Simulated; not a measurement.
**Mn2Co3Ge: one candidate of a structure search**

Aim: relax a trial structure of Mn2Co3Ge and see where it ends.

Computed with an electronic-structure code (DFT PBE, scalar-relativistic, plane waves, PAW, unless a step's input says otherwise).

## 1. The structure to begin with

Symmetry: P6_3/mmc, No. 194, hexagonal system. Conventional cell: a = 4.797 Å, b = 4.797 Å, c = 7.613 Å, α = 90.00°, β = 90.00°, γ = 120.00°. Around Mn (site symmetry 3m) lie 9 Co at 2.74 to 2.78 Å and 3 Ge at 2.81 Å and 4 Mn at 2.82 to 2.94 Å. Co (site symmetry mm2) is surrounded by 4 Co at 2.30 to 2.50 Å and 2 Ge at 2.39 Å. Ge (site symmetry -3m) has 6 Co at 2.39 Å as nearest neighbours.

Structure file:

```cif
data_structure
_symmetry_space_group_name_H-M 'P6_3/mmc'
_symmetry_Int_Tables_number 194
_cell_length_a 4.7974
_cell_length_b 4.7974
_cell_length_c 7.6127
_cell_angle_alpha 90.000
_cell_angle_beta 90.000
_cell_angle_gamma 120.000
_cell_volume 151.73
loop_
_atom_site_label
_atom_site_type_symbol
_atom_site_symmetry_multiplicity
_atom_site_Wyckoff_symbol
_atom_site_fract_x
_atom_site_fract_y
_atom_site_fract_z
_atom_site_occupancy
Mn1 Mn 4 f 0.66667 0.33333 0.56509 1
Co1 Co 6 h 0.65308 0.82654 0.75000 1
Ge1 Ge 2 a 0.00000 0.00000 0.50000 1
```

The start is a polymorph listed in a database, not an invented cell.

## 2. Probe: one point on a coarse mesh

Input file input.yaml:

```yaml
crystal:
  lattice:
    - [4.79742195, 0.0, 0.0]
    - [-2.39871098, 4.15468928, 0.0]
    - [0.0, 0.0, 7.61269188]
  atoms:
    - { symbol: Mn, position: [0.66666667, 0.33333333, 0.56509], spin: 4.0 }
    - { symbol: Mn, position: [0.66666667, 0.33333333, 0.93491], spin: 4.0 }
    - { symbol: Mn, position: [0.33333333, 0.66666667, 0.43491], spin: 4.0 }
    - { symbol: Mn, position: [0.33333333, 0.66666667, 0.06509], spin: 4.0 }
    - { symbol: Co, position: [0.65307999, 0.82653999, 0.75], spin: 3.0 }
    - { symbol: Co, position: [0.34692001, 0.17346001, 0.25], spin: 3.0 }
    - { symbol: Co, position: [0.82653999, 0.17346001, 0.25], spin: 3.0 }
    - { symbol: Co, position: [0.17346001, 0.82653999, 0.75], spin: 3.0 }
    - { symbol: Co, position: [0.82653999, 0.65307999, 0.25], spin: 3.0 }
    - { symbol: Co, position: [0.17346001, 0.34692001, 0.75], spin: 3.0 }
    - { symbol: Ge, position: [0.0, 0.0, 0.5] }
    - { symbol: Ge, position: [0.0, 0.0, 0.0] }
basis:
  ecutwfc: 420
kpoints:
  mp_grid: { grid: [6, 6, 2] }
hamiltonian:
  xc: pbe
scf:
  occupations: { method: gaussian, width: 0.1 }
  lower_state_search: "off"
output:
  forces: true
  stress: true
  eigenvalues: true
  populations: true
magnetization:
  spin_polarized: true
```

Command:

```sh
$ dft run input.yaml --threads 4 --pin off --max-ram 8192MiB --backend cpu --events-out ev --progress --plain --runs-dir out
```

What it wrote:

```text
[... 48 lines left out ...]
SCF 1 converged in 15 iterations: F = -54942.551513 eV  dr2 = 3.15e-9
SCF converged after 15 iterations
Magnetization: 22.4169 μB (106.2085 up, 83.7915 down)
Absolute magnetization: 23.9257 μB (∫|ρ↑−ρ↓|, with the PAW one-centre terms)
Spin contamination: 0.4681 ħ² per cell (⟨S²⟩ above its minimum at these occupations)
Per-site moments (μB) at R_I (Å): [(3.4972893551585953, 1.1310667717981784), (3.497289355158593, 1.1310667717981784), (3.497289355158598, 1.1310667717981784), (3.4972893551585944, 1.1310667717981784), (1.4666692735357538, 0.9491375104737667), (1.4666692735357536, 0.9491375104737669), (1.4666692735357523, 0.9491375104737669), (1.4666692735357518, 0.9491375104737667), (1.466669273535754, 0.9491375104737669), (1.466669273535754, 0.9491375104737669), (-0.07851935310731264, 0.9847907162819163), (-0.07851935310731155, 0.9847907162819163)]
Free energy (F): -54942.551513 eV
Harris-Foulkes:  -54942.551513 eV  (|F-HF|=2.07e-9)
Internal energy: -54942.480698 eV  (E = F + TS)
E sigma→0 (E₀):  -54942.516106 eV
Entropy (-TS):   -0.070815 eV (-5.901 meV/atom)
Fermi energy:    16.616540 eV
--- Per-component energies (eV) ---
  E_band       = -2600.935812
  E_kinetic    = 4160.300299
  E_local      = -29725.738214  (includes V_loc(G=0)·N_el)
  E_nonlocal   = 4557.857549
  E_hartree    = 12566.109421
  E_xc         = -1557.468022
  E_vxc        = -1939.298756  (∫ρ·V_xc dr)
  E_paw        = -18352.273537  (= ΣΔE_a)
  E_vpaw       = -4786.278131  (= ΣTr[D̂ρ^β])
  E_aug_tail   = 0.000936  (compensation charges beyond the density's cutoff)
  E_ewald      = -26591.269130
  E_smearing   = -0.070815  (= −TS)
  E_closure    = 0.000000  (closes the sum)
  Σ components = -54942.551513   (vs F -54942.551513, Δ=0.00e0)
--- Forces (eV/Å), atoms counted from 1 ---
  atom   1  Mn    -0.00000000     0.00000000     0.03302805
  atom   2  Mn     0.00000000     0.00000000    -0.03302805
  atom   3  Mn    -0.00000000    -0.00000000    -0.03302805
  atom   4  Mn     0.00000000    -0.00000000     0.03302805
  atom   5  Co    -0.02554711    -0.01474963     0.00000000
  atom   6  Co     0.02554711     0.01474963     0.00000000
  atom   7  Co    -0.02554711     0.01474963     0.00000000
  atom   8  Co     0.02554711    -0.01474963     0.00000000
  atom   9  Co     0.00000000    -0.02949926     0.00000000
  atom  10  Co    -0.00000000     0.02949926     0.00000000
  atom  11  Ge    -0.00000000    -0.00000000     0.00000000
  atom  12  Ge     0.00000000    -0.00000000     0.00000000
  max |Σ_I F_I| component: 1.39e-17 eV/Å
--- Stress (GPa, compression-positive) ---
       -0.543937       0.000000       0.000000
        0.000000      -0.543937       0.000000
        0.000000       0.000000       0.462502
  P = ⅓ Tr σ = -0.2085 GPa (-2.085 kbar)
--- Band table (eV; the first three rows and the last of 28) ---
  k-point 0 ↑: bands = ["-79.3476", "-79.3476", "-79.2984", "-79.2984", "-79.2983", "-79.2983", "-64.1505", "-64.1456", "-64.1424", "-64.1375", "-42.9261", "-42.9258", "-42.6782", "-42.6782", "-42.6781", "-42.6781", "-42.5635", "-42.5628", "-42.5213", "-42.5213", "-42.5212", "-42.5212", "-42.4896", "-42.4896", "-42.4896", "-42.4896", "-42.4236", "-42.4235", "-32.9115", "-32.9115", "-32.9076", "-32.9068", "-32.9068", "-32.9047", "-32.8730", "-32.8730", "-32.8682", "-32.8682", "-32.8552", "-32.8515", "-7.8556", "-7.8556", "-7.8527", "-7.8527", "-7.8322", "-7.8322", "-7.8307", "-7.8307", "-7.8264", "-7.8147", "5.3451", "6.7076", "9.2796", "11.4629", "11.4629", "11.7555", "11.7914", "11.8223", "11.8820", "12.1346", "12.4330", "12.4330", "12.5386", "12.5386", "13.1638", "13.2367", "13.2367", "13.2917", "13.2917", "13.4379", "13.4379", "13.7266", "13.7266", "13.8317", "13.8620", "13.8620", "14.1727", "14.1727", "14.2368", "14.4267", "14.4267", "14.5387", "14.8813", "14.8813", "14.9141", "14.9141", "15.0883", "15.0883", "15.0959", "15.1201", "15.1201", "15.1280", "15.1498", "15.2524", "15.4458", "15.4458", "15.6000", "15.6000", "15.7245", "15.7245", "15.8780", "15.8780", "16.4136", "16.4144", "16.7727", "17.4679", "17.4679", "17.8394", "18.1576", "18.1576", "18.6028", "18.6028", "19.1505", "20.6011", "21.3183", "21.3183", "21.6963", "22.2632", "22.2632", "22.7417", "22.7417", "22.8725", "23.2489", "26.1091", "26.1475", "26.5060", "26.5060", "27.8873", "27.8873", "28.7246", "28.7246", "29.4519", "29.4519", "29.7446", "29.7520"]
  k-point 1 ↑: bands = ["-79.3475", "-79.3475", "-79.2984", "-79.2984", "-79.2984", "-79.2984", "-64.1488", "-64.1488", "-64.1392", "-64.1392", "-42.9260", "-42.9260", "-42.6782", "-42.6782", "-42.6782", "-42.6782", "-42.5631", "-42.5631", "-42.5212", "-42.5212", "-42.5212", "-42.5212", "-42.4896", "-42.4896", "-42.4896", "-42.4896", "-42.4235", "-42.4235", "-32.9093", "-32.9093", "-32.9093", "-32.9093", "-32.9060", "-32.9060", "-32.8705", "-32.8705", "-32.8705", "-32.8705", "-32.8535", "-32.8535", "-7.8541", "-7.8541", "-7.8541", "-7.8541", "-7.8315", "-7.8315", "-7.8315", "-7.8315", "-7.8205", "-7.8205", "5.8752", "5.8752", "10.4567", "10.4567", "11.6652", "11.6652", "11.7659", "11.7659", "11.7659", "11.7659", "12.6179", "12.6179", "13.0966", "13.0966", "13.0966", "13.0966", "13.2663", "13.2663", "13.2663", "13.2663", "13.3670", "13.3670", "13.9561", "13.9561", "13.9561", "13.9561", "14.2723", "14.2723", "14.2723", "14.2723", "14.6857", "14.6857", "14.8320", "14.8320", "14.8320", "14.8320", "14.9022", "14.9022", "15.0966", "15.0966", "15.0966", "15.0966", "15.1227", "15.1227", "15.5660", "15.5660", "15.5660", "15.5660", "15.7726", "15.7726", "15.7726", "15.7726", "16.3674", "16.3674", "16.4140", "16.4140", "17.5689", "17.5689", "17.5689", "17.5689", "19.8489", "19.8489", "19.8489", "19.8489", "21.1014", "21.1014", "22.2939", "22.2939", "23.5451", "23.5451", "23.5451", "23.5451", "24.9924", "24.9924", "25.3251", "25.3251", "25.3251", "25.3251", "25.7469", "25.7469", "30.7470", "30.7470", "31.0614", "31.0614", "31.0614"]
  k-point 2 ↑: bands = ["-79.3453", "-79.3453", "-79.3007", "-79.3006", "-79.2984", "-79.2984", "-64.1500", "-64.1452", "-64.1429", "-64.1380", "-42.9108", "-42.9105", "-42.6828", "-42.6827", "-42.6700", "-42.6699", "-42.5613", "-42.5607", "-42.5234", "-42.5233", "-42.5213", "-42.5212", "-42.5008", "-42.5007", "-42.4919", "-42.4918", "-42.4296", "-42.4296", "-32.9136", "-32.9124", "-32.9083", "-32.9076", "-32.9055", "-32.9009", "-32.8741", "-32.8722", "-32.8721", "-32.8674", "-32.8531", "-32.8511", "-7.8557", "-7.8555", "-7.8528", "-7.8526", "-7.8325", "-7.8323", "-7.8309", "-7.8307", "-7.8262", "-7.8145", "5.5118", "6.8058", "9.4715", "10.8103", "11.5600", "11.7495", "11.8430", "11.9312", "11.9524", "12.2800", "12.5049", "12.5460", "12.6204", "12.6639", "13.0910", "13.1866", "13.2563", "13.2595", "13.3304", "13.4892", "13.5367", "13.6044", "13.6727", "13.6880", "13.7551", "13.8511", "14.1175", "14.2243", "14.2773", "14.3114", "14.3154", "14.3897", "14.8072", "14.8101", "14.8730", "14.9003", "15.0161", "15.0186", "15.0280", "15.0927", "15.1354", "15.1656", "15.1714", "15.3751", "15.3862", "15.4376", "15.4441", "15.5855", "15.6587", "15.7297", "15.7775", "15.9192", "16.0121", "16.2304", "16.6108", "16.8805", "17.1549", "17.4756", "18.1270", "18.1596", "18.5868", "19.2231", "19.8309", "20.2126", "21.3574", "21.8126", "21.8730", "22.1193", "22.7445", "23.3910", "23.7159", "24.5259", "24.5815", "24.7641", "25.6319", "26.2019", "27.3383", "27.4197", "27.4999", "28.9700", "29.1919", "29.5719", "30.1295", "30.1648", "30.5443"]
  k-point 13 ↓: bands = ["-77.5435", "-77.5435", "-77.5201", "-77.5201", "-77.5059", "-77.5059", "-60.3246", "-60.3246", "-60.3191", "-60.3191", "-41.0625", "-41.0625", "-40.9568", "-40.9568", "-40.8602", "-40.8602", "-40.8505", "-40.8505", "-40.8437", "-40.8437", "-40.8293", "-40.8293", "-40.7658", "-40.7658", "-40.7218", "-40.7218", "-40.6861", "-40.6861", "-29.1879", "-29.1879", "-29.1649", "-29.1649", "-29.1625", "-29.1625", "-29.1314", "-29.1314", "-29.1239", "-29.1239", "-29.0686", "-29.0686", "-7.8756", "-7.8756", "-7.8754", "-7.8754", "-7.8538", "-7.8538", "-7.8538", "-7.8538", "-7.8386", "-7.8386", "6.6439", "6.6439", "10.9870", "10.9870", "11.3315", "11.3315", "11.8934", "11.8934", "13.4651", "13.4651", "13.9626", "13.9626", "14.4047", "14.4047", "14.4253", "14.4253", "14.5974", "14.5974", "14.7627", "14.7627", "14.8076", "14.8076", "15.1257", "15.1257", "15.1395", "15.1395", "15.4965", "15.4965", "15.7475", "15.7475", "15.9666", "15.9666", "16.3599", "16.3599", "16.6340", "16.6340", "16.8741", "16.8741", "17.1989", "17.1989", "17.4963", "17.4963", "17.6028", "17.6028", "17.7220", "17.7220", "17.8265", "17.8265", "18.4476", "18.4476", "18.4897", "18.4897", "18.6386", "18.6386", "18.7555", "18.7555", "18.9858", "18.9858", "19.6165", "19.6165", "21.3632", "21.3632", "22.1989", "22.1989", "23.2650", "23.2650", "23.3624", "23.3624", "26.1515", "26.1515", "26.4593", "26.4593", "27.2485", "27.2485", "27.3126", "27.3126", "27.6213", "27.6213", "28.0081", "28.0081", "30.2367", "30.2367", "30.6669", "30.6669", "30.9352"]
--- Löwdin populations: 12 sites ---
  site symbol       q [e]    m [muB]
     0     Mn     14.5056     3.6718
     1     Mn     14.5056     3.6718
     2     Mn     14.5056     3.6718
     3     Mn     14.5056     3.6718
     4     Co     16.7255     1.4271
     5     Co     16.7255     1.4271
     6     Co     16.7255     1.4271
     7     Co     16.7255     1.4271
     8     Co     16.7255     1.4271
     9     Co     16.7255     1.4271
    10     Ge     14.7665    -0.1956
    11     Ge     14.7665    -0.1956
  spilling = 0.011008 (of n_electrons = 190.000000)
```

Wall time 7.3 s (4 threads of Intel Xeon 6975P-C (Granite Rapids), shared host); peak memory 1.1 GiB.

Per atom:

| atom | moment in the atom's sphere (μB) | Löwdin electrons |
| --- | --- | --- |
| Mn1 | 3.50 | 14.51 |
| Mn2 | 3.50 | 14.51 |
| Mn3 | 3.50 | 14.51 |
| Mn4 | 3.50 | 14.51 |
| Co5 | 1.47 | 16.73 |
| Co6 | 1.47 | 16.73 |
| Co7 | 1.47 | 16.73 |
| Co8 | 1.47 | 16.73 |
| Co9 | 1.47 | 16.73 |
| Co10 | 1.47 | 16.73 |
| Ge11 | -0.08 | 14.77 |
| Ge12 | -0.08 | 14.77 |

The Löwdin counts miss 2.09 of the 190 electrons, which the atomic orbitals do not span, so they are no charges.

The probe gives pressure -0.2 GPa, largest force 0.03 eV/Å, gap on this mesh none (metal). The relaxation goes to the converged mesh at once.

(Continued in part 2 of 2.)
